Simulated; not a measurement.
# Fe (P6_3/mmc): energies of magnetic orders

Whether the element takes this structure at low temperature is a separate question.

This is Fe in the hcp structure; at room conditions it is bcc.

Method: DFT LDA, scalar-relativistic, plane waves, PAW.

## 1. The starting structure

Symmetry: P6_3/mmc, No. 194, hexagonal system. Conventional cell: a = 2.408 Å, b = 2.408 Å, c = 3.802 Å, α = 90.00°, β = 90.00°, γ = 120.00°. Around Fe (site symmetry -6m2) lie 12 Fe at 2.36 to 2.41 Å.

Structure file:

```cif
data_structure
_symmetry_space_group_name_H-M 'P 1'
_symmetry_Int_Tables_number 1
_cell_length_a 2.4075
_cell_length_b 2.4075
_cell_length_c 3.8023
_cell_angle_alpha 90.000
_cell_angle_beta 90.000
_cell_angle_gamma 120.000
_cell_volume 19.09
loop_
_atom_site_label
_atom_site_type_symbol
_atom_site_fract_x
_atom_site_fract_y
_atom_site_fract_z
_atom_site_occupancy
Fe1 Fe 0.33333 0.66667 0.25000 1
Fe2 Fe 0.66667 0.33333 0.75000 1
```

An earlier run at LDA left this cell at 9.543 Å³/atom and 0.00 GPa (20×20×12 mesh).

## 2. Antiferromagnetic, in the cell as typed

Contents of input.yaml:

```yaml
crystal:
  lattice:
    - [2.4075398603, 0.0, 0.0]
    - [-1.2037699302, 2.0849906796, 0.0]
    - [0.0, 0.0, 3.8022954211]
  atoms:
    - { symbol: Fe, position: [0.3333333333, 0.6666666667, 0.25], spin: 2.5 }
    - { symbol: Fe, position: [0.6666666667, 0.3333333333, 0.75], spin: -2.5 }
basis:
  ecutwfc: 420
  ecutrho_ratio: 4
kpoints:
  mp_grid: { grid: [20, 20, 12] }
hamiltonian:
  xc: lda
scf:
  occupations: { method: gaussian, width: 0.05 }
  lower_state_search: "off"
output:
  forces: true
  stress: true
  eigenvalues: true
  populations: true
magnetization:
  spin_polarized: true
```

Launch:

```
dft run input.yaml --threads 1 --pin off --max-ram 2560MiB --backend cpu --events-out ev --progress --plain --runs-dir out
```

The program printed (excerpt; [...] marks lines left out):

```text
Warning: RAYON_NUM_THREADS=1 ignored (pool sized by the plan → 1); use --threads N
[...]
Pseudopotentials: kind: paw
Pseudopotential: Fe, paw, valence charge 16, recommended cutoff 420 eV (normal), Fe.paw
Functional definition: SPW92
[...]
Crystal: 2 atoms, lattice volume = 19.086 Å³
Basis set: ecut = 420 eV, 379 PW (Γ)
Bands: 23, of which v1, the nominal top of the filled ones, is band 16 counted from 1 (15 counted from 0)
Symmetry: 12 space group operations
Space group: P-6m2 (ITA 187), of the structure as read, at distance tolerance 2.7e-5 Å
Magnetic group: BNS 194.267 (UNI 1497), of the structure as read, at distance tolerance 2.7e-5 Å
k-points: 308 of 4800 (time reversal used)
[...]
Starting moments: Σ|m| = 5 μB on 2 of 2 sites
Starting magnetic order: antiferromagnet; an inversion exchanges its spin sublattices: spin-degenerate at every k-point
[...]
SCF iter   1: F=—  HF=-8840.119527 eV  |F-HF|=—  |Δ(HF+E_count)|=         —  Δρ=1.26e-1 (↑1.26e-1 ↓1.26e-1)  dr2=2.21e0  dr2_m=1.89e0  M=0.000 μB ∫|m|=3.038 μB  β_m=0.30  ethr=3.10e-3  ⟨swp⟩=5.2  Hψ=55524  notcnv=0  defer=54
[...]
spin-set hold released at iteration 12 (site moments contracting): the magnetisation degrees of freedom join the quasi-Newton model from the next iteration; the mixer history was flushed
[...]
SCF iter  27: F=-8840.203581 eV  HF=-8840.203581 eV  |F-HF|=7.80e-10  |Δ(HF+E_count)|=  6.53e-10  Δρ=1.19e-6 (↑9.61e-7 ↓1.19e-6)  dr2=7.82e-10  dr2_m=7.64e-12  M=-0.000 μB ∫|m|=0.000 μB  ethr=8.52e-12  ⟨swp⟩=1.3  Hψ=34151  notcnv=0
WARN: the starting moments were not kept: the SCF closed with an absolute magnetisation of 4.5e-6 μB, where they sum to 5 μB in size (2 sites). That is at most 0.1 of that sum. Measured as dr2_m measures the in/out step, that magnetisation stands 2.3e-11 eV from none, at or under the [...]
SCF converged after 27 iterations
Magnetization: -0.0000 μB (16.0000 up, 16.0000 down)
Absolute magnetization: 0.0000 μB (∫|ρ↑−ρ↓|, with the PAW one-centre terms)
Spin contamination: 0.0000 ħ² per cell (⟨S²⟩ above its minimum at these occupations)
Per-site moments (μB) at R_I (Å): [(9.330514765044666e-7, 0.9714743128343644), (-3.331280022174025e-6, 0.9714743128343644)]
Free energy (F): -8840.203581 eV
[...]
E sigma→0 (E₀):  -8840.202324 eV
Entropy (-TS):   -0.002513 eV (-1.256 meV/atom)
Fermi energy:    22.414651 eV
[...]
--- Forces (eV/Å), atoms counted from 1 ---
  atom   1  Fe     0.00000000     0.00000000     0.00000000
  atom   2  Fe     0.00000000    -0.00000000     0.00000000
[...]
--- Stress (GPa, compression-positive) ---
       -0.001267       0.000000       0.000000
        0.000000      -0.001267       0.000000
        0.000000       0.000000      -0.001968
  P = ⅓ Tr σ = -0.0015 GPa (-0.015 kbar)
--- Band table (eV; the first three rows and the last of 616) ---
  k-point 0 ↑: bands = ["-64.2141", "-64.0297", "-31.0226", "-30.3301", "-30.3301", "-30.2071", "-30.2071", "-30.1851", "13.0339", "16.9863", "20.5378", "20.5378", "20.6925", "21.0632", "21.0632", "21.4470", "21.4470", "22.9675", "23.1963", "23.1963", "31.8367", "44.2760", "47.9878"]
[...]
--- Löwdin populations: 2 sites ---
  site symbol       q [e]    m [muB]
     0     Fe     15.8245     0.0000
     1     Fe     15.8245    -0.0000
  spilling = 0.010969 (of n_electrons = 32.000000)
```

It took 79 s on 1 thread of Arm Neoverse V2, shared host; peak memory 0.51 GiB.

Read off: volume 9.543 Å³/atom, pressure 0.00 GPa, metallic, no moment left.

In this order, neighbours among magnetic atoms: 6 of 12 parallel, 0 of 6 parallel (shell by shell, nearest first).

## 3. Ferromagnetic, larger cell

Contents of input.yaml:

```yaml
crystal:
  lattice:
    - [2.4075398603, 0.0, 0.0]
    - [-1.2037699302, 2.0849906796, 0.0]
    - [0.0, 0.0, 7.6045908421]
  atoms:
    - { symbol: Fe, position: [0.3333333333, 0.6666666667, 0.125], spin: 2.5 }
    - { symbol: Fe, position: [0.6666666667, 0.3333333333, 0.375], spin: 2.5 }
    - { symbol: Fe, position: [0.3333333333, 0.6666666667, 0.625], spin: 2.5 }
    - { symbol: Fe, position: [0.6666666667, 0.3333333333, 0.875], spin: 2.5 }
basis:
  ecutwfc: 420
  ecutrho_ratio: 4
kpoints:
  mp_grid: { grid: [16, 16, 6] }
hamiltonian:
  xc: lda
scf:
  occupations: { method: gaussian, width: 0.05 }
  lower_state_search: "off"
output:
  forces: true
  stress: true
  eigenvalues: true
  populations: true
magnetization:
  spin_polarized: true
```

Launch:

```
dft run input.yaml --threads 1 --pin off --max-ram 2560MiB --backend cpu --events-out ev --progress --plain --runs-dir out
```

The program printed (excerpt; [...] marks lines left out):

```text
Warning: RAYON_NUM_THREADS=1 ignored (pool sized by the plan → 1); use --threads N
[...]
[... 3 set-up lines as earlier in the session ...]
[...]
Crystal: 4 atoms, lattice volume = 38.173 Å³
Basis set: ecut = 420 eV, 739 PW (Γ)
Bands: 45, of which v1, the nominal top of the filled ones, is band 32 counted from 1 (31 counted from 0)
Symmetry: 48 space group operations
Space group: P63/mmc (ITA 194), of the structure as read, at distance tolerance 3.4e-5 Å
Magnetic group: BNS 194.263 (UNI 1493), of the structure as read, at distance tolerance 3.4e-5 Å
k-points: 120 of 1536
[...]
Starting moments: Σ|m| = 10 μB on 4 of 4 sites
[...]
SCF iter   1: F=—  HF=-17679.200610 eV  |F-HF|=—  |Δ(HF+E_count)|=         —  Δρ=1.89e-1 (↑1.89e-1 ↓7.93e-2)  dr2=3.93e0  dr2_m=5.83e0  M=5.248 μB ∫|m|=5.320 μB  β_m=0.30  ethr=3.10e-3  ⟨swp⟩=5.7  Hψ=37003  notcnv=0  defer=21
[...]
WARN: the starting moments were not kept: the SCF closed with an absolute magnetisation of 9.9e-7 μB, where they sum to 10 μB in size (4 sites). That is at most 0.1 of that sum. Measured as dr2_m measures the in/out step, that magnetisation stands 5.1e-13 eV from none, at or under the [...]
Per-site moments (μB) at R_I (Å): [(2.3502144061418415e-7, 0.9714743128260394), (2.3502144053988165e-7, 0.9714743128260394), (2.3502144056825305e-7, 0.9714743128260394), (2.3502144057663147e-7, 0.9714743128260394)]
Free energy (F): -17680.414508 eV
[...]
E sigma→0 (E₀):  -17680.412437 eV
Entropy (-TS):   -0.004142 eV (-1.035 meV/atom)
Fermi energy:    22.391435 eV
[...]
--- Forces (eV/Å), atoms counted from 1 ---
  atom   1  Fe    -0.00000000     0.00000000    -0.00000000
  atom   2  Fe     0.00000000    -0.00000000     0.00000000
  atom   3  Fe    -0.00000000     0.00000000    -0.00000000
  atom   4  Fe     0.00000000    -0.00000000     0.00000000
[...]
--- Stress (GPa, compression-positive) ---
        0.040170       0.000000       0.000000
        0.000000       0.040170       0.000000
        0.000000       0.000000      -0.171756
  P = ⅓ Tr σ = -0.0305 GPa (-0.305 kbar)
--- Band table (eV; the first three rows and the last of 240) ---
[...]
--- Löwdin populations: 4 sites ---
  site symbol       q [e]    m [muB]
     0     Fe     15.8244     0.0000
     1     Fe     15.8244     0.0000
     2     Fe     15.8244     0.0000
     3     Fe     15.8244     0.0000
  spilling = 0.010976 (of n_electrons = 64.000000)
```

Run time: 49 s. Hardware: 1 thread of Arm Neoverse V2, shared host; peak memory 0.51 GiB.

Result: volume 9.543 Å³/atom, pressure -0.03 GPa, metallic, no moment left.

## 4. Antiferromagnetic, propagation vector (0, 0, 1/2)

Edit input.yaml of step 3 so:

```diff
@@ -8,4 +8,4 @@
     - { symbol: Fe, position: [0.6666666667, 0.3333333333, 0.375], spin: 2.5 }
-    - { symbol: Fe, position: [0.3333333333, 0.6666666667, 0.625], spin: 2.5 }
-    - { symbol: Fe, position: [0.6666666667, 0.3333333333, 0.875], spin: 2.5 }
+    - { symbol: Fe, position: [0.3333333333, 0.6666666667, 0.625], spin: -2.5 }
+    - { symbol: Fe, position: [0.6666666667, 0.3333333333, 0.875], spin: -2.5 }
 basis:
```

Launch:

```
dft run input.yaml --threads 1 --pin off --max-ram 2560MiB --backend cpu --events-out ev --progress --plain --runs-dir out
```

The program printed (excerpt; [...] marks lines left out):

```text
Warning: RAYON_NUM_THREADS=1 ignored (pool sized by the plan → 1); use --threads N
[...]
[... 3 set-up lines as earlier in the session ...]
[...]
Crystal: 4 atoms, lattice volume = 38.173 Å³
Basis set: ecut = 420 eV, 739 PW (Γ)
Bands: 45, of which v1, the nominal top of the filled ones, is band 32 counted from 1 (31 counted from 0)
[... 1 set-up line as earlier in the session ...]
Space group: P-3m1 (ITA 164), of the structure as read, at distance tolerance 3.4e-5 Å
Magnetic group: BNS 164.90 (UNI 1320), of the structure as read, at distance tolerance 3.4e-5 Å
k-points: 162 of 1536
[...]
Starting moments: Σ|m| = 10 μB on 4 of 4 sites
Starting magnetic order: antiferromagnet; a translation exchanges its spin sublattices: spin-degenerate at every k-point
[...]
WARN: the starting moments were not kept: the SCF closed with an absolute magnetisation of 1.4e-6 μB, where they sum to 10 μB in size (4 sites). That is at most 0.1 of that sum. Measured as dr2_m measures the in/out step, that magnetisation stands 9.1e-13 eV from none, at or under the [...]
Per-site moments (μB) at R_I (Å): [(3.323642331004914e-7, 0.9714743128260394), (3.3236423360660873e-7, 0.9714743128260394), (-3.3236423310049135e-7, 0.9714743128260394), (-3.323642336066088e-7, 0.9714743128260394)]
Free energy (F): -17680.414508 eV
[...]
E sigma→0 (E₀):  -17680.412437 eV
Entropy (-TS):   -0.004142 eV (-1.035 meV/atom)
Fermi energy:    22.391435 eV
[...]
--- Forces (eV/Å), atoms counted from 1 ---
  atom   1  Fe    -0.00000000     0.00000000    -0.00000171
  atom   2  Fe     0.00000000    -0.00000000     0.00000171
  atom   3  Fe     0.00000000     0.00000000    -0.00000171
  atom   4  Fe    -0.00000000    -0.00000000     0.00000171
[...]
--- Stress (GPa, compression-positive) ---
        0.040170       0.000000      -0.000000
       -0.000000       0.040170      -0.000000
       -0.000000      -0.000000      -0.171753
  P = ⅓ Tr σ = -0.0305 GPa (-0.305 kbar)
--- Band table (eV; the first three rows and the last of 324) ---
[...]
--- Löwdin populations: 4 sites ---
  site symbol       q [e]    m [muB]
     0     Fe     15.8244     0.0000
     1     Fe     15.8244     0.0000
     2     Fe     15.8244    -0.0000
     3     Fe     15.8244    -0.0000
  spilling = 0.010976 (of n_electrons = 64.000000)
```

Wall time 40 s (1 thread of Arm Neoverse V2, shared host); peak memory 0.55 GiB.

In short: volume 9.543 Å³/atom, pressure -0.03 GPa, metallic, no moment left.

In this order, neighbours among magnetic atoms: 9 of 12 parallel, 3 of 6 parallel (shell by shell, nearest first).

## 5. Ferromagnetic, larger cell

Contents of input.yaml:

```yaml
crystal:
  lattice:
    - [-2.4075398603, 0.0, 0.0]
    - [0.0, 0.0, -3.8022954211]
    - [0.0, -4.1699813593, 0.0]
  atoms:
    - { symbol: Fe, position: [0.0, -0.25, -0.3333333333], spin: 2.5 }
    - { symbol: Fe, position: [-0.5, -0.75, -0.1666666667], spin: 2.5 }
    - { symbol: Fe, position: [0.5, -0.25, 0.1666666667], spin: 2.5 }
    - { symbol: Fe, position: [0.0, -0.75, 0.3333333333], spin: 2.5 }
basis:
  ecutwfc: 420
  ecutrho_ratio: 4
kpoints:
  mp_grid: { grid: [14, 10, 8] }
hamiltonian:
  xc: lda
scf:
  occupations: { method: gaussian, width: 0.05 }
  lower_state_search: "off"
output:
  forces: true
  stress: true
  eigenvalues: true
  populations: true
magnetization:
  spin_polarized: true
```

Launch:

```
dft run input.yaml --threads 1 --pin off --max-ram 2560MiB --backend cpu --events-out ev --progress --plain --runs-dir out
```

The program printed (excerpt; [...] marks lines left out):

```text
Warning: RAYON_NUM_THREADS=1 ignored (pool sized by the plan → 1); use --threads N
[...]
[... 3 set-up lines as earlier in the session ...]
[...]
Crystal: 4 atoms, lattice volume = 38.173 Å³
Basis set: ecut = 420 eV, 745 PW (Γ)
Bands: 45, of which v1, the nominal top of the filled ones, is band 32 counted from 1 (31 counted from 0)
Symmetry: 16 space group operations
[... 1 set-up line as earlier in the session ...]
Magnetic group: BNS 194.263 (UNI 1493), of the structure as read, at distance tolerance 3.4e-5 Å
k-points: 240 of 1120
[...]
Starting moments: Σ|m| = 10 μB on 4 of 4 sites
[...]
SCF iter   1: F=—  HF=-17679.204430 eV  |F-HF|=—  |Δ(HF+E_count)|=         —  Δρ=1.89e-1 (↑1.89e-1 ↓7.93e-2)  dr2=3.91e0  dr2_m=5.83e0  M=5.256 μB ∫|m|=5.324 μB  β_m=0.30  ethr=3.10e-3  ⟨swp⟩=5.6  Hψ=73115  notcnv=0  defer=55
[...]
WARN: the starting moments were not kept: the SCF closed with an absolute magnetisation of 1.5e-5 μB, where they sum to 10 μB in size (4 sites). That is at most 0.1 of that sum. Measured as dr2_m measures the in/out step, that magnetisation stands 9.9e-11 eV from none, at or under the [...]
Per-site moments (μB) at R_I (Å): [(3.6717941019468632e-6, 0.9714743128043146), (3.671794102254302e-6, 0.9714743128043146), (3.6717941019670866e-6, 0.9714743128043146), (3.671794102281506e-6, 0.9714743128043146)]
Free energy (F): -17680.402758 eV
[...]
E sigma→0 (E₀):  -17680.399079 eV
Entropy (-TS):   -0.007359 eV (-1.840 meV/atom)
Fermi energy:    22.399354 eV
[...]
--- Forces (eV/Å), atoms counted from 1 ---
  atom   1  Fe    -0.00000000     0.01632704    -0.00000000
  atom   2  Fe    -0.00000000    -0.01632704    -0.00000000
  atom   3  Fe    -0.00000000     0.01632704    -0.00000000
  atom   4  Fe    -0.00000000    -0.01632704    -0.00000000
[...]
--- Stress (GPa, compression-positive) ---
       -0.226661       0.000000      -0.000000
        0.000000      -0.154789       0.000000
        0.000000       0.000000       0.498097
  P = ⅓ Tr σ = 0.0389 GPa (0.389 kbar)
--- Band table (eV; the first three rows and the last of 480) ---
[...]
--- Löwdin populations: 4 sites ---
  site symbol       q [e]    m [muB]
     0     Fe     15.8251     0.0000
     1     Fe     15.8251     0.0000
     2     Fe     15.8251     0.0000
     3     Fe     15.8251     0.0000
  spilling = 0.010933 (of n_electrons = 64.000000)
```

It took 1.7 min on 1 thread of Arm Neoverse V2, shared host; peak memory 0.74 GiB.

Result: volume 9.543 Å³/atom, pressure 0.04 GPa, a metal on this mesh, no moment left.

## 6. Antiferromagnetic, propagation vector (0, 1/2, 0)

Edit input.yaml of step 5 so:

```diff
@@ -7,4 +7,4 @@
     - { symbol: Fe, position: [0.0, -0.25, -0.3333333333], spin: 2.5 }
-    - { symbol: Fe, position: [-0.5, -0.75, -0.1666666667], spin: 2.5 }
-    - { symbol: Fe, position: [0.5, -0.25, 0.1666666667], spin: 2.5 }
+    - { symbol: Fe, position: [-0.5, -0.75, -0.1666666667], spin: -2.5 }
+    - { symbol: Fe, position: [0.5, -0.25, 0.1666666667], spin: -2.5 }
     - { symbol: Fe, position: [0.0, -0.75, 0.3333333333], spin: 2.5 }
```

Launch:

```
dft run input.yaml --threads 1 --pin off --max-ram 2560MiB --backend cpu --events-out ev --progress --plain --runs-dir out
```

The program printed (excerpt; [...] marks lines left out):

```text
Warning: RAYON_NUM_THREADS=1 ignored (pool sized by the plan → 1); use --threads N
[...]
[... 3 set-up lines as earlier in the session ...]
[...]
Crystal: 4 atoms, lattice volume = 38.173 Å³
Basis set: ecut = 420 eV, 745 PW (Γ)
Bands: 45, of which v1, the nominal top of the filled ones, is band 32 counted from 1 (31 counted from 0)
Symmetry: 8 space group operations
Space group: Pmma (ITA 51), of the structure as read, at distance tolerance 3.4e-5 Å
Magnetic group: BNS 51.301 (UNI 399), of the structure as read, at distance tolerance 3.4e-5 Å
k-points: 240 of 1120
[...]
Starting moments: Σ|m| = 10 μB on 4 of 4 sites
Starting magnetic order: antiferromagnet; a translation exchanges its spin sublattices: spin-degenerate at every k-point
[...]
WARN: the starting moments were not kept: the SCF closed with an absolute magnetisation of 4.4e-4 μB, where they sum to 10 μB in size (4 sites). That is at most 0.1 of that sum. Measured as dr2_m measures the in/out step, that magnetisation stands 8.2e-8 eV from none, at or under the [...]
Per-site moments (μB) at R_I (Å): [(-0.00010660679304263537, 0.9714743128043146), (0.00010660679304254961, 0.9714743128043146), (0.0001066067930426354, 0.9714743128043146), (-0.00010660679304254961, 0.9714743128043146)]
Free energy (F): -17680.402758 eV
[...]
E sigma→0 (E₀):  -17680.399079 eV
Entropy (-TS):   -0.007359 eV (-1.840 meV/atom)
Fermi energy:    22.399356 eV
[...]
--- Forces (eV/Å), atoms counted from 1 ---
  atom   1  Fe     0.00000000     0.01632615     0.00000000
  atom   2  Fe     0.00000000    -0.01632615     0.00000000
  atom   3  Fe     0.00000000     0.01632615     0.00000000
  atom   4  Fe     0.00000000    -0.01632615     0.00000000
[...]
--- Stress (GPa, compression-positive) ---
       -0.226670       0.000000       0.000000
        0.000000      -0.154789       0.000000
        0.000000       0.000000       0.498077
  P = ⅓ Tr σ = 0.0389 GPa (0.389 kbar)
--- Band table (eV; the first three rows and the last of 480) ---
[...]
--- Löwdin populations: 4 sites ---
  site symbol       q [e]    m [muB]
     0     Fe     15.8251    -0.0001
     1     Fe     15.8251     0.0001
     2     Fe     15.8251     0.0001
     3     Fe     15.8251    -0.0001
  spilling = 0.010933 (of n_electrons = 64.000000)
```

It took 61 s on 1 thread of Arm Neoverse V2, shared host; peak memory 0.67 GiB.

Read off: volume 9.543 Å³/atom, pressure 0.04 GPa, metallic, no moment left.

In this order, neighbours among magnetic atoms: 4 of 12 parallel, 6 of 6 parallel (shell by shell, nearest first).

## 7. Antiferromagnetic, propagation vector (0, 1/2, 0)

Edit input.yaml of step 6 so:

```diff
@@ -7,5 +7,5 @@
     - { symbol: Fe, position: [0.0, -0.25, -0.3333333333], spin: 2.5 }
-    - { symbol: Fe, position: [-0.5, -0.75, -0.1666666667], spin: -2.5 }
+    - { symbol: Fe, position: [-0.5, -0.75, -0.1666666667], spin: 2.5 }
     - { symbol: Fe, position: [0.5, -0.25, 0.1666666667], spin: -2.5 }
-    - { symbol: Fe, position: [0.0, -0.75, 0.3333333333], spin: 2.5 }
+    - { symbol: Fe, position: [0.0, -0.75, 0.3333333333], spin: -2.5 }
 basis:
```

Launch:

```
dft run input.yaml --threads 1 --pin off --max-ram 2560MiB --backend cpu --events-out ev --progress --plain --runs-dir out
```

The program printed (excerpt; [...] marks lines left out):

```text
Warning: RAYON_NUM_THREADS=1 ignored (pool sized by the plan → 1); use --threads N
[...]
[... 3 set-up lines as earlier in the session ...]
[...]
Crystal: 4 atoms, lattice volume = 38.173 Å³
Basis set: ecut = 420 eV, 745 PW (Γ)
Bands: 45, of which v1, the nominal top of the filled ones, is band 32 counted from 1 (31 counted from 0)
[... 1 set-up line as earlier in the session ...]
Space group: Pmmn (ITA 59), of the structure as read, at distance tolerance 3.4e-5 Å
Magnetic group: BNS 59.414 (UNI 512), of the structure as read, at distance tolerance 3.4e-5 Å
k-points: 240 of 1120
[...]
Starting moments: Σ|m| = 10 μB on 4 of 4 sites
Starting magnetic order: antiferromagnet; a translation exchanges its spin sublattices: spin-degenerate at every k-point
[...]
WARN: the starting moments were not kept: the SCF closed with an absolute magnetisation of 2.8e-5 μB, where they sum to 10 μB in size (4 sites). That is at most 0.1 of that sum. Measured as dr2_m measures the in/out step, that magnetisation stands 3.4e-10 eV from none, at or under the [...]
Per-site moments (μB) at R_I (Å): [(-6.823840577750313e-6, 0.9714743128043146), (-6.823840577320101e-6, 0.9714743128043146), (6.823840577750314e-6, 0.9714743128043146), (6.823840577320102e-6, 0.9714743128043146)]
Free energy (F): -17680.402758 eV
[...]
E sigma→0 (E₀):  -17680.399079 eV
Entropy (-TS):   -0.007359 eV (-1.840 meV/atom)
Fermi energy:    22.399362 eV
[...]
--- Forces (eV/Å), atoms counted from 1 ---
  atom   1  Fe     0.00000000     0.01632582     0.00000000
  atom   2  Fe     0.00000000    -0.01632582     0.00000000
  atom   3  Fe     0.00000000     0.01632582     0.00000000
  atom   4  Fe     0.00000000    -0.01632582     0.00000000
[...]
--- Stress (GPa, compression-positive) ---
       -0.226717       0.000000       0.000000
        0.000000      -0.154832       0.000000
        0.000000       0.000000       0.498035
  P = ⅓ Tr σ = 0.0388 GPa (0.388 kbar)
--- Band table (eV; the first three rows and the last of 480) ---
[...]
--- Löwdin populations: 4 sites ---
  site symbol       q [e]    m [muB]
     0     Fe     15.8251    -0.0000
     1     Fe     15.8251    -0.0000
     2     Fe     15.8251     0.0000
     3     Fe     15.8251     0.0000
  spilling = 0.010933 (of n_electrons = 64.000000)
```

Run time: 59 s. Hardware: 1 thread of Arm Neoverse V2, shared host; peak memory 0.67 GiB.

This gives: volume 9.543 Å³/atom, pressure 0.04 GPa, metallic, no moment left.

In this order, neighbours among magnetic atoms: 6 of 12 parallel, 0 of 6 parallel (shell by shell, nearest first).

(Continued in part 2 of 2.)
